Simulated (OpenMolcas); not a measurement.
**Pm³⁺: CASSCF and CASPT2 terms and fine-structure levels**

Aim: the low terms and levels of Pm³⁺, with their order and spacing, then second-order correlation under several settings.

The numbers are computed with OpenMolcas 26.06 (state-averaged CASSCF and CASPT2, spin-orbit coupling by RASSI with atomic mean-field integrals), except any that are marked as measured or tabulated.

## (1) What is computed

```
Species                           : Pm³⁺ (promethium, Z = 61, 58 electrons)
Basis                             : ANO-RCC-VDZ [7s6p4d2f], 59 functions
Scalar Hamiltonian                : DKH3, point nucleus
Inactive shells                   : 1s 2s 2p 3s 3p 3d 4s 4p 4d 5s 5p
Active space                      : 4 electrons in 7 orbitals (4f)
Some configurations of this space : 4f⁴
Orbitals                          : optimised for each spin and parity, averaged over all roots
```

The outer shells:

4f4
```
4f [↑ ][↑ ][↑ ][↑ ][  ][  ][  ]
```

Each step is its own input file, run in one work folder so that later steps find the files of earlier ones. Labels, J, g values, rates, χT and fits are worked out afterwards by a script from the matrices that RASSI stores.

## (2) GATEWAY and SEWARD: basis and integrals

The input, a.inp:

```
&GATEWAY
Coord
1

Pm 0.0 0.0 0.0
Basis=ANO-RCC-VDZ
Group=XYZ
NoMove
AngMom=0.0 0.0 0.0
AMFI
&SEWARD
Relativistic=R03O02
```

Started as:

```sh
$ OMP_NUM_THREADS=1 MOLCAS_MEM=2252 MOLCAS_PROJECT=a pymolcas a.inp > a.log
```

The log of the run:

```text
Basis set label: PM.ANO-RCC...7S6P4D2F.

      Electronic valence basis set:
      ------------------
      Associated Effective Charge  61.000000 au
      Associated Actual Charge     61.000000 au
      Nuclear Model: Point charge

      Shell  nPrim  nBasis  Cartesian Spherical Contaminant
         s      25       7        X
         p      22       6        X
         d      15       4                 X
         f      11       2                 X
Relativistic=R03O02
                  Relativistic Douglas-Kroll-Hess integrals:
                    - DKH order of Hamiltonian: 3
                    - DKH order of Properties : 2
```

## (3) Reference wave functions, quintets of even parity, 35 roots

The input, a.inp:

```
&RASSCF
FileOrb=start.orb
Symmetry=1
Spin=5
nActEl=4 0 0
Inactive=15 12
Ras2=0 7
CIRoot=35 35 1
SDav=35
CIMx=300
Iter=120 100
PrWF=0.3
OrbListing=Nothing
MaxOrb=0
Atom
>>> COPY $Project.JobIph JOB001
```

Started as:

```sh
$ OMP_NUM_THREADS=1 MOLCAS_MEM=2252 MOLCAS_PROJECT=a pymolcas a.inp > a.log
```

start.orb holds the contracted functions of the basis, ordered by shell, or the orbitals of the step before.

The log of the run (excerpt; [...] marks lines left out):

```text
[...]
      Number of active orbitals                  7
[...]
      Spin quantum number                      2.0
[...]
      Active orbitals                            0   7
[...]
      Number of CSFs                            35
      Number of root(s) required                35
[...]
      Convergence after  9 iterations
[...]
      Natural orbitals and occupation numbers for root  1
      sym 2:   0.813301   0.727928   0.204587   0.835348   0.440821   0.285512   0.692502
      Natural orbitals and occupation numbers for root  2
      sym 2:   0.939683   0.209132   0.632757   0.795557   0.383688   0.614325   0.424858
      Natural orbitals and occupation numbers for root  3
      sym 2:   0.765516   0.471065   0.977621   0.544904   0.555087   0.447664   0.238143
::    RASSCF root number  1 Total energy: -10015.63656257
::    RASSCF root number  2 Total energy: -10015.63656257
::    RASSCF root number  3 Total energy: -10015.63656257
[...]
::    RASSCF root number 27 Total energy: -10015.52781803
::    RASSCF root number 28 Total energy: -10015.52781803
::    RASSCF root number 29 Total energy: -10015.52781803
::    RASSCF root number 30 Total energy: -10015.52781803
```

## (4) CASSCF: triplets of even parity, 210 roots

The input, a.inp:

```
&RASSCF
FileOrb=start.orb
Symmetry=1
Spin=3
nActEl=4 0 0
Inactive=15 12
Ras2=0 7
CIRoot=210 210 1
SDav=210
CIMx=300
Iter=120 100
PrWF=0.3
OrbListing=Nothing
MaxOrb=0
Atom
>>> COPY $Project.JobIph JOB002
```

The log of the run (excerpt; [...] marks lines left out):

```text
[...]
      Number of active orbitals                  7
[...]
      Spin quantum number                      1.0
[...]
      Active orbitals                            0   7
[...]
      Number of CSFs                           210
      Number of root(s) required               210
[...]
      Convergence after  7 iterations
[...]
      Natural orbitals and occupation numbers for root  1
      sym 2:   0.529221   0.583312   0.595227   0.547201   0.561367   0.599186   0.584487
      Natural orbitals and occupation numbers for root  2
      sym 2:   0.546564   0.594013   0.587562   0.597861   0.531300   0.562190   0.580510
      Natural orbitals and occupation numbers for root  3
      sym 2:   0.549848   0.592122   0.535849   0.597459   0.556713   0.587306   0.580703
::    RASSCF root number  1 Total energy: -10015.55338399
::    RASSCF root number  2 Total energy: -10015.55338399
::    RASSCF root number  3 Total energy: -10015.55338399
[...]
::    RASSCF root number 27 Total energy: -10015.52202382
::    RASSCF root number 28 Total energy: -10015.52202382
::    RASSCF root number 29 Total energy: -10015.52202382
::    RASSCF root number 30 Total energy: -10015.52202382
```

## (5) Reference wave functions, singlets of even parity, 196 roots

The input, a.inp:

```
&RASSCF
FileOrb=start.orb
Symmetry=1
Spin=1
nActEl=4 0 0
Inactive=15 12
Ras2=0 7
CIRoot=196 196 1
SDav=196
CIMx=300
Iter=120 100
PrWF=0.3
OrbListing=Nothing
MaxOrb=0
Atom
>>> COPY $Project.JobIph JOB003
```

The log of the run (excerpt; [...] marks lines left out):

```text
[...]
      Number of active orbitals                  7
[...]
      Spin quantum number                      0.0
[...]
      Active orbitals                            0   7
[...]
      Number of CSFs                           196
      Number of root(s) required               196
[...]
      Convergence after  7 iterations
[...]
      Natural orbitals and occupation numbers for root  1
      sym 2:   0.534299   0.629830   0.771682   0.654066   0.141118   0.783038   0.485969
      Natural orbitals and occupation numbers for root  2
      sym 2:   0.508005   0.621053   0.780949   0.681470   0.137303   0.775093   0.496127
      Natural orbitals and occupation numbers for root  3
      sym 2:   0.880145   0.204723   0.186180   0.634236   0.665738   0.685215   0.743763
::    RASSCF root number  1 Total energy: -10015.50288799
::    RASSCF root number  2 Total energy: -10015.50288799
::    RASSCF root number  3 Total energy: -10015.50288799
[...]
::    RASSCF root number 27 Total energy: -10015.47671279
::    RASSCF root number 28 Total energy: -10015.47671279
::    RASSCF root number 29 Total energy: -10015.47671279
::    RASSCF root number 30 Total energy: -10015.47671278
```

## (6) State interaction with spin-orbit coupling

The input, a.inp:

```
&RASSI
NrOfJobIphs=2 30 26
1 2 3 4 5 6 7 8 9 10 11 12 13 14 15 16 17 18 19 20 21 22 23 24 25 26 27
28 29 30
1 2 3 4 5 6 7 8 9 10 11 12 13 14 15 16 17 18 19 20 21 22 23 24 25 26
IphNames
JOB001
JOB002
EJob
SpinOrbit
DIPRint=1.0
SOCoupling=1000.0
Subsets=2
MEES
Property=10
'ANGMOM' 1 'ANGMOM' 2 'ANGMOM' 3 'MLTPL  1' 1 'MLTPL  1' 2 'MLTPL  1' 3
'AMFI' 1 'AMFI' 2 'AMFI' 3 'MLTPL  2' 6
SOProperty=3
'ANGMOM' 1 'ANGMOM' 2 'ANGMOM' 3
```

Started as:

```sh
$ OMP_NUM_THREADS=1 MOLCAS_MEM=2252 MOLCAS_PROJECT=a pymolcas a.inp > a.log
```

The log of the run:

```text
SPIN-FREE ENERGIES:
  (Shifted by EMIN (a.u.) =     -10015.6365625696)

 SF State       Relative EMIN(au)   Rel lowest level(eV)    D:o, cm**(-1)      L_eff

     1             0.0000000000        0.0000000000              0.0000         6.0
     2             0.0000000000        0.0000000000              0.0000         6.0
     3             0.0000000000        0.0000000000              0.0000         6.0
     4             0.0000000000        0.0000000000              0.0000         6.0
     5             0.0000000000        0.0000000000              0.0000         6.0
     6             0.0000000000        0.0000000000              0.0000         6.0
     7             0.0000000000        0.0000000000              0.0000         6.0
     8             0.0000000000        0.0000000000              0.0000         6.0
     9             0.0000000000        0.0000000000              0.0000         6.0
    10             0.0000000000        0.0000000000              0.0000         6.0
    11             0.0000000000        0.0000000000              0.0000         6.0
    12             0.0000000000        0.0000000000              0.0000         6.0
    13             0.0000000000        0.0000000000              0.0000         6.0
    14             0.0692010736        1.8830571422          15187.8801         3.0
    15             0.0692010736        1.8830571422          15187.8801         3.0
    16             0.0692010736        1.8830571422          15187.8801         2.8
    17             0.0692010736        1.8830571422          15187.8801         1.7
    18             0.0692010736        1.8830571422          15187.8801         2.5
    19             0.0692010736        1.8830571422          15187.8801         3.0
    20             0.0692010736        1.8830571422          15187.8801         3.0
    21             0.0692010736        1.8830571422          15187.8801         3.0
    31             0.0831785756        2.2634043477          18255.5872         7.0
    32             0.0831785756        2.2634043477          18255.5872         7.0
    33             0.0831785756        2.2634043477          18255.5872         7.0
    34             0.0831785756        2.2634043477          18255.5872         7.0
    35             0.0831785756        2.2634043477          18255.5872         7.0
    36             0.0831785756        2.2634043477          18255.5872         7.0
    37             0.0831785756        2.2634043477          18255.5872         7.0
    38             0.0831785756        2.2634043477          18255.5872         7.0
    39             0.0831785756        2.2634043477          18255.5872         7.0
    40             0.0831785756        2.2634043477          18255.5872         7.0
    41             0.0831785756        2.2634043477          18255.5872         7.0
    42             0.0831785756        2.2634043477          18255.5872         7.0
    43             0.0831785756        2.2634043477          18255.5872         7.0
    44             0.0831785756        2.2634043477          18255.5872         7.0
    45             0.0831785756        2.2634043477          18255.5872         7.0
    46             0.1059270481        2.8824218205          23248.2998         5.0
    47             0.1059270481        2.8824218205          23248.2998         5.0
    48             0.1059270481        2.8824218205          23248.2998         5.0
    49             0.1059270481        2.8824218205          23248.2998         5.0
Eigenvalues of complex Hamiltonian:
   -----------------------------------
  (Shifted by EMIN (a.u.) =     -10015.6365625696)

 SO State       Relative EMIN(au)   Rel lowest level(eV)    D:o, cm**(-1)     J-value

     1            -0.0197927139        0.0000000000              0.0000         3.8
     2            -0.0197927139        0.0000000000              0.0000         3.5
     3            -0.0197927139        0.0000000000              0.0000         3.3
     4            -0.0197927139        0.0000000000              0.0000         3.6
     5            -0.0197927139        0.0000000000              0.0000         2.8
     6            -0.0197927139        0.0000000000              0.0000         2.9
     7            -0.0197927139        0.0000000000              0.0000         3.2
     8            -0.0197927139        0.0000000000              0.0000         2.9
     9            -0.0197927139        0.0000000000              0.0000         2.5
    10            -0.0125692594        0.1965602100           1585.3650         4.8
    11            -0.0125692594        0.1965602100           1585.3650         4.4
    12            -0.0125692594        0.1965602100           1585.3650         3.6
    13            -0.0125692594        0.1965602100           1585.3650         4.1
    14            -0.0125692594        0.1965602100           1585.3650         3.0
    15            -0.0125692594        0.1965602100           1585.3650         4.0
    16            -0.0125692594        0.1965602100           1585.3650         4.3
    17            -0.0125692594        0.1965602100           1585.3650         4.5
    18            -0.0125692594        0.1965602100           1585.3650         3.9
    19            -0.0125692594        0.1965602100           1585.3650         4.0
    20            -0.0125692594        0.1965602100           1585.3650         3.1
    21            -0.0045103525        0.4158542386           3354.0906         5.7
    22            -0.0045103525        0.4158542386           3354.0906         5.6
    23            -0.0045103525        0.4158542386           3354.0906         5.0
    24            -0.0045103525        0.4158542386           3354.0906         5.4
    25            -0.0045103525        0.4158542386           3354.0906         5.1
    26            -0.0045103525        0.4158542386           3354.0906         3.9
    27            -0.0045103525        0.4158542386           3354.0906         4.7
    28            -0.0045103525        0.4158542386           3354.0906         4.3
    29            -0.0045103525        0.4158542386           3354.0906         4.7
    30            -0.0045103525        0.4158542386           3354.0906         3.4
    31            -0.0045103525        0.4158542386           3354.0906         5.4
    32            -0.0045103525        0.4158542386           3354.0906         4.1
    33            -0.0045103525        0.4158542386           3354.0906         4.7
    34             0.0040787523        0.6495756851           5239.1812         6.8
    35             0.0040787523        0.6495756851           5239.1812         6.7
    36             0.0040787523        0.6495756851           5239.1812         6.2
    37             0.0040787523        0.6495756851           5239.1812         5.5
    38             0.0040787523        0.6495756851           5239.1812         4.7
    39             0.0040787523        0.6495756851           5239.1812         6.3
    40             0.0040787523        0.6495756851           5239.1812         6.2
    41             0.0040787523        0.6495756851           5239.1812         4.8
Weights of the five most important spin-orbit-free states for each spin-orbit state.

 SO State  Total energy (au)           Spin-free states, spin, and weights
 -------------------------------------------------------------------------------------------------------
    1        -0.019793      12 2.0  0.3321   13 2.0  0.2848   10 2.0  0.1480   11 2.0  0.1002    9 2.0  0.0623
    2        -0.019793      10 2.0  0.1845   12 2.0  0.1672   11 2.0  0.1435    8 2.0  0.1373   13 2.0  0.1353
    3        -0.019793      11 2.0  0.2051    9 2.0  0.1688   10 2.0  0.1652    7 2.0  0.1440    8 2.0  0.1214
    4        -0.019793      13 2.0  0.2047   11 2.0  0.1767   12 2.0  0.1659   10 2.0  0.1349    8 2.0  0.1175
    5        -0.019793       6 2.0  0.2524    1 2.0  0.1607    3 2.0  0.1308    7 2.0  0.1054    5 2.0  0.0787
    6        -0.019793       2 2.0  0.2615    1 2.0  0.1681    4 2.0  0.1467    3 2.0  0.1136    5 2.0  0.1011
    7        -0.019793       5 2.0  0.1901    7 2.0  0.1461    9 2.0  0.1269    8 2.0  0.1163    3 2.0  0.1049
    8        -0.019793       3 2.0  0.1944    7 2.0  0.1413    4 2.0  0.1282    6 2.0  0.0914    1 2.0  0.0874
    9        -0.019793       2 2.0  0.2721    1 2.0  0.1723    4 2.0  0.1510    5 2.0  0.1068    3 2.0  0.0995
   10        -0.012569      13 2.0  0.2688   12 2.0  0.2515   10 2.0  0.2070   11 2.0  0.0949    9 2.0  0.0508
   11        -0.012569      12 2.0  0.2019   13 2.0  0.1837   11 2.0  0.1581   10 2.0  0.1068    8 2.0  0.0781
   12        -0.012569       2 2.0  0.1410    6 2.0  0.1140    9 2.0  0.1132    8 2.0  0.1121    4 2.0  0.1035
```

These steps: 71 s of run time, 1 thread, shared host.

The roots that group into whole terms:

```
configuration  term  E (eV)
          4f⁴    ⁵I  0.0000
          4f⁴    ⁵S  1.8831
          4f⁴    ⁵F  1.8831
          4f⁴    ³K  2.2634
```

Fine-structure levels, from the RASSI matrices grouped by J:

| Configuration | Term | J | E (eV) | g | Leading % |
| --- | --- | --- | --- | --- | --- |
| 4f⁴ | ⁵I | 4 | 0.0000 | 0.603 | 98 |
| 4f⁴ | ⁵I | 5 | 0.1966 | 0.901 | 99 |
| 4f⁴ | ⁵I | 6 | 0.4159 | 1.071 | 99 |
| 4f⁴ | ⁵I | 7 | 0.6496 | 1.177 | 99 |
| 4f⁴ | ⁵I | 8 | 0.8898 | 1.247 | 97 |
| 4f⁴ | ⁵F | 1 | 2.1472 | -0.002 | 100 |
| 4f⁴ | ⁵F | 2 | 2.2158 | 1.000 | 100 |
| 4f⁴ | ⁵F | 3 | 2.3187 | 1.251 | 100 |
| 4f⁴ | ⁵S | 2 | 2.4216 | 2.002 | 100 |
| 4f⁴ | ⁵F | 4 | 2.4559 | 1.351 | 100 |

The table of levels holds 10 of 22 computed; the rest, higher up, is left out.

Transitions at CASSCF energies (vacuum wavelengths; branching counts decays inside the model space alone):

```
  upper    lower  type  λ (nm)   A (s-1)  branching %
4f⁴ ⁵I₈  4f⁴ ⁵I₇    M1    5161  2.92e-01        100.0
4f⁴ ⁵I₇  4f⁴ ⁵I₆    M1    5305  4.51e-01        100.0
4f⁴ ⁵I₆  4f⁴ ⁵I₅    M1    5654  4.28e-01        100.0
4f⁴ ⁵I₅  4f⁴ ⁵I₄    M1    6308  2.45e-01        100.0
4f⁴ ⁵F₄  4f⁴ ⁵F₃    M1    9036  7.65e-02        100.0
4f⁴ ⁵F₃  4f⁴ ⁵F₂    M1   12050  3.98e-02        100.0
4f⁴ ⁵F₂  4f⁴ ⁵F₁    M1   18070  1.10e-02        100.0
```

(Continued in part 2 of 3.)

Cost: 4 timed runs behind this took 5.3 to 71 s of wall time each, on one thread (processor not recorded).
